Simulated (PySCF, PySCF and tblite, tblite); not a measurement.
# CF3CH(OH)Ph (C8H7F3O): conformers and averaged spectra, part 2 of 2

PySCF and tblite. Atoms count from 0.

## 6. Shieldings, conformer 3: PBE0/pcSseg-1

Job settings and geometry (Å):

```
{"job": {"xc": "PBE0", "basis": "pcSseg-1", "kind": "nmr", "pop": false}, "charge": 0, "multiplicity": 1}
O     -1.880575    -0.051164     1.768647
C     -1.477773    -0.503822     0.504049
C     -0.025377    -0.231969     0.179546
C      0.586167     0.913838     0.670602
C      1.908913     1.176902     0.361666
C      2.621520     0.301992    -0.440574
C      2.010252    -0.838272    -0.934998
C      0.689007    -1.108151    -0.625818
C     -2.358194     0.241543    -0.509411
F     -2.177236     1.562438    -0.479678
F     -2.088271    -0.159574    -1.763644
F     -3.660429     0.016108    -0.313616
H     -1.274687    -0.395744     2.434504
H     -1.706346    -1.575462     0.372410
H      0.018311     1.596364     1.285311
H      2.380381     2.069343     0.744401
H      3.652803     0.509740    -0.683432
H      2.562506    -1.520273    -1.563556
H      0.209225    -1.994586    -1.013870
```

The log of the run:

```text
coarse grid: 17376 points
cycle   1  E = -682.7371521547  dE =  2.250e+00  |g| = 1.057e+00  |ddm| = 4.256e+00
cycle   2  E = -682.5360188901  dE =  2.011e-01  |g| = 1.566e+00  |ddm| = 1.979e+00
cycle   3  E = -682.9327367849  dE = -3.967e-01  |g| = 1.094e-01  |ddm| = 1.254e+00
cycle   4  E = -682.9343971022  dE = -1.660e-03  |g| = 7.135e-02  |ddm| = 1.882e-01
cycle   5  E = -682.9356461569  dE = -1.249e-03  |g| = 2.022e-02  |ddm| = 9.067e-02
cycle   6  E = -682.9357475090  dE = -1.014e-04  |g| = 4.392e-03  |ddm| = 2.219e-02
cycle   7  E = -682.9357521077  dE = -4.599e-06  |g| = 8.329e-04  |ddm| = 4.819e-03
final grid: 173288 points
cycle   8  E = -683.0370428158  dE = -6.650e-05  |g| = 9.920e-03  |ddm| = 5.363e-02
cycle   9  E = -683.0370302935  dE =  1.252e-05  |g| = 1.325e-02  |ddm| = 2.308e-02
cycle  10  E = -683.0370637222  dE = -3.343e-05  |g| = 1.269e-03  |ddm| = 1.299e-02
cycle  11  E = -683.0370640330  dE = -3.108e-07  |g| = 3.556e-04  |ddm| = 1.511e-03
cycle  12  E = -683.0370640552  dE = -2.212e-08  |g| = 1.649e-04  |ddm| = 4.500e-04
cycle  13  E = -683.0370640620  dE = -6.836e-09  |g| = 3.885e-05  |ddm| = 2.003e-04
cycle  14  E = -683.0370640624  dE = -3.706e-10  |g| = 1.018e-05  |ddm| = 4.720e-05
converged SCF energy = -683.0370640624

GIAO shielding tensors (ppm)
atom      isotropic    diamagn.    paramagn.     s11        s22        s33       span
  0 O      282.807     388.326    -105.519    237.586    285.965    324.870     87.283
  1 C      107.283     242.383    -135.100     92.103    104.645    125.100     32.997
  2 C       44.221     264.610    -220.389    -51.403     16.672    167.394    218.797
  3 C       53.786     249.857    -196.071    -56.893     33.933    184.317    241.210
  4 C       52.132     253.947    -201.815    -59.057     36.237    179.215    238.272
  5 C       51.427     253.982    -202.555    -58.985     34.904    178.361    237.346
  6 C       53.208     254.016    -200.808    -56.500     37.551    178.574    235.074
  7 C       52.185     250.671    -198.486    -55.222     42.071    169.707    224.929
  8 C       54.059     243.203    -189.144     51.520     53.270     57.387      5.868
  9 F      273.921     475.076    -201.155    198.613    283.336    339.814    141.201
 10 F      255.669     475.952    -220.283    176.671    254.100    336.235    159.564
 11 F      262.127     467.424    -205.297    177.872    262.664    345.844    167.972
 12 H       30.415      32.364      -1.949     22.635     27.055     41.556     18.922
 13 H       26.505      30.415      -3.910     22.934     26.100     30.482      7.548
 14 H       23.478      32.802      -9.324     19.449     21.373     29.612     10.163
 15 H       23.873      30.358      -6.485     20.282     24.219     27.118      6.836
 16 H       23.963      29.462      -5.500     20.558     24.767     26.563      6.005
 17 H       24.013      30.061      -6.048     20.481     24.580     26.979      6.498
 18 H       24.076      33.001      -8.926     20.376     22.723     29.128      8.751
```

Wall time 52 s (1 thread of Intel Xeon Platinum 8375C at 2.90GHz, shared host); peak memory 1.1 GiB.

In short: HOMO -7.61 eV, LUMO -0.71 eV; dipole 3.57 D.

## 7. Averages: properties at PBE0/pcSseg-1

Job settings and geometry (Å):

```
{"job": {"study": "conf", "smiles": "O[C@H](c1ccccc1)C(F)(F)F", "search": {"seed": 2680, "n_embed": 90, "ff_keep": 18, "window": 3.0, "nmax": 10, "temps": [200, 250, 298.15, 350, 400], "t_ref": 298.15, "order": 0.0005}, "level": {"nmr": {"xc": "PBE0", "basis": "pcSseg-1"}}, "kind": "conf"}, "charge": 0, "multiplicity": 1}
O      1.947324    -1.526415     0.434968
C      1.565041    -0.207145     0.178121
C      0.075366    -0.033801     0.367155
C     -0.785680    -1.084503     0.086502
C     -2.150992    -0.912712     0.230545
C     -2.658869     0.306869     0.644135
C     -1.798851     1.356775     0.919430
C     -0.432359     1.188867     0.783778
C      1.921399     0.171286    -1.271948
F      3.233991    -0.036475    -1.507891
F      1.256764    -0.538958    -2.184561
F      1.688781     1.464914    -1.525580
H      2.888300    -1.641344     0.252089
H      2.114342     0.506302     0.816097
H     -0.377616    -2.029604    -0.233600
H     -2.819038    -1.732771     0.014788
H     -3.724882     0.440728     0.751914
H     -2.191498     2.309095     1.242404
H      0.238674     2.008141     0.996590
```

The log of the run:

```text
conformer  sym    E(xTB)   E(DFT)   G(298.15 K)  weight  dipole/D
    1     C1      0.000    1.217    1.221   0.0776    2.498
    2     C1      0.541    0.000    0.000   0.6095    1.385
    3     C1      1.008    0.463    0.395   0.3129    3.567

mean shielding (ppm) by class
class atoms           200 K      250 K   298.15 K      350 K      400 K
  0 O  0            296.632    295.639    294.934    294.365    293.947
  1 C  1            107.722    107.688    107.664    107.645     107.63
  2 C  2             46.802     46.566     46.387     46.234     46.116
  3 C  3,7           52.893     52.929     52.961     52.992     53.018
  4 C  4,6           53.055     53.015     52.983     52.956     52.934
  5 C  5             51.771     51.754     51.744     51.737     51.733
  6 C  8             53.183     53.221     53.243     53.255     53.262
  7 F  9,10,11      266.546    266.333    266.177    266.046    265.948
  8 H  12            29.901     29.926     29.941     29.952     29.958
  9 H  13            26.551     26.557     26.563     26.569     26.575
 10 H  14,18         23.782      23.79     23.797     23.804      23.81
 11 H  15,17         23.957     23.956     23.956     23.955     23.954
 12 H  16            23.971      23.97      23.97     23.969     23.969
```

The search (ETKDG and KDG, MMFF94s, GFN2-xTB) embedded 90 structures, kept 4 distinct ones after the force field and 3 after xTB; 3 were carried on (window 3.0 kcal/mol at the search's own energies). Energies: PBE0/pcSseg-1 with D3(BJ).

The conformers at 298 K:

| no. | group | mirror pair | ΔE xTB | ΔE DFT | ΔG | weight (%) | μ (D) | H12–O0–C1–C8 (°) | O0–C1–C2–C3 (°) | A, B, C (GHz) |
| --- | --- | --- | --- | --- | --- | --- | --- | --- | --- | --- |
| 1 | C1 | no | 0.00 | 1.22 | 1.22 | 7.8 | 2.50 | -68 | -49 | 1.88, 0.61, 0.59 |
| 2 | C1 | no | 0.54 | 0.00 | 0.00 | 60.9 | 1.39 | 56 | -32 | 1.87, 0.63, 0.58 |
| 3 | C1 | no | 1.01 | 0.46 | 0.40 | 31.3 | 3.57 | -172 | -33 | 1.88, 0.63, 0.58 |

Energies in kcal/mol. ΔG holds xTB vibrations and rotation, symmetry numbers and mirror pairs.

Weights (%) by temperature:

| no. | 200 K | 250 K | 298 K | 350 K | 400 K |
| --- | --- | --- | --- | --- | --- |
| 2 | 71.8 | 65.6 | 60.9 | 57.0 | 54.0 |
| 3 | 25.0 | 28.9 | 31.3 | 33.0 | 34.1 |
| 1 | 3.2 | 5.5 | 7.8 | 10.0 | 11.9 |

How the weights hang on the way they are made:

| scheme | 2 | 3 | 1 | mean μ (D) |
| --- | --- | --- | --- | --- |
| DFT free energy | 61 | 31 | 8 | 2.15 |
| DFT energy, symmetry counted | 63 | 29 | 8 | 2.10 |
| DFT energy alone | 63 | 29 | 8 | 2.10 |
| xTB energy, symmetry counted | 25 | 12 | 63 | 2.34 |
| xTB free energy | 25 | 13 | 62 | 2.35 |
| lowest conformer only | 100 | 0 | 0 | 1.39 |
| equal weights | 33 | 33 | 33 | 2.48 |
| conformers found from three starts alone | 66 | 34 | 0 | 2.12 |

Shifts against references run at the same level (¹H TMS 31.72, ¹³C TMS 186.9, ¹⁷O H2O 336.1, ¹⁹F CFCl3 170.9 ppm of shielding), by class of atoms, at 298 K:

| atoms | environment | no. 2 | no. 3 | no. 1 | average | measured |
| --- | --- | --- | --- | --- | --- | --- |
| C2 | substituted aromatic carbon | 139.1 | 142.7 | 143.2 | 140.5 | – |
| C5 | aromatic CH | 135.0 | 135.5 | 135.0 | 135.2 | – |
| C3, C7 | aromatic CH | 134.1 | 133.9 | 132.9 | 134.0 | – |
| C4, C6 | aromatic CH | 133.7 | 134.3 | 134.5 | 133.9 | – |
| C8 | CF3 carbon | 134.0 | 132.9 | 134.3 | 133.7 | – |
| C1 | sp3 CH bonded to O, on an aromatic ring | 79.0 | 79.6 | 79.5 | 79.3 | – |
| H14, H18 | hydrogen on an aromatic CH | 7.95 | 7.94 | 7.64 | 7.92 | – |
| H15, H17 | hydrogen on an aromatic CH | 7.75 | 7.77 | 7.77 | 7.76 | – |
| H16 | hydrogen on an aromatic CH | 7.74 | 7.75 | 7.75 | 7.75 | – |
| H13 | hydrogen on an sp3 CH bonded to O, on an aromatic ring | 5.16 | 5.21 | 4.84 | 5.15 | – |
| H12 | hydrogen on an alcohol oxygen | 1.98 | 1.30 | 2.04 | 1.78 | – |
| O0 | alcohol oxygen | 34.4 | 53.3 | 45.4 | 41.1 | – |
| F9, F10, F11 | fluorine of a CF3 group | -96.6 | -93.0 | -93.6 | -95.2 | -77.8 |

Measured: G. Saielli, R. Bini, A. Bagno, Computational 19F NMR. 2. Organic compounds, RSC Adv. 2014, ESI (exp. from Berger-Braun-Kalinowski 1994 and Everett 1995).

Effective distances for nuclear Overhauser effects, ⟨r⁻⁶⟩^(−1/6) over all pairs of two classes (Å): H12···H13 2.39; H15···H16 2.47; H13···H14 2.66; H14···H15 2.76; H12···H14 3.10.

## 8. Summary of results

The summary covers parts 1 to 2.

| quantity | value |
| --- | --- |
| conformers | 3; the first in weight is no. 2 (C1), 61 % at 298 K |
| root-mean-square dipole | 2.37 D |
| averaged ¹³C shifts (PBE0/pcSseg-1) | 140.5, 135.2, 134.0, 133.9, 133.7, 79.3 ppm |
| averaged ¹H shifts (PBE0/pcSseg-1) | 7.92, 7.76, 7.75, 5.15, 1.78 ppm |
| averaged ¹⁹F shifts (PBE0/pcSseg-1) | -95.2 ppm |

**Reading.** Conformer 2 leads with 61 % at 298 K, and its share goes from 72 % at 200 K to 54 % at 400 K. xTB puts no. 1 lowest, DFT no. 2. Among conformers over 5 %, H12 differs by 0.74 ppm, while the average moves by 0.06 ppm from 200 to 400 K. Against 1 measured ¹⁹F shift the average misses by 17.4 ppm, the leading conformer alone by 18.8 ppm. Vibration and solvent are missing from the shifts, so part of that gap is not the functional's. Protons on O, N, S or Se exchange and bind to solvent, so their values hold for the lone molecule only.
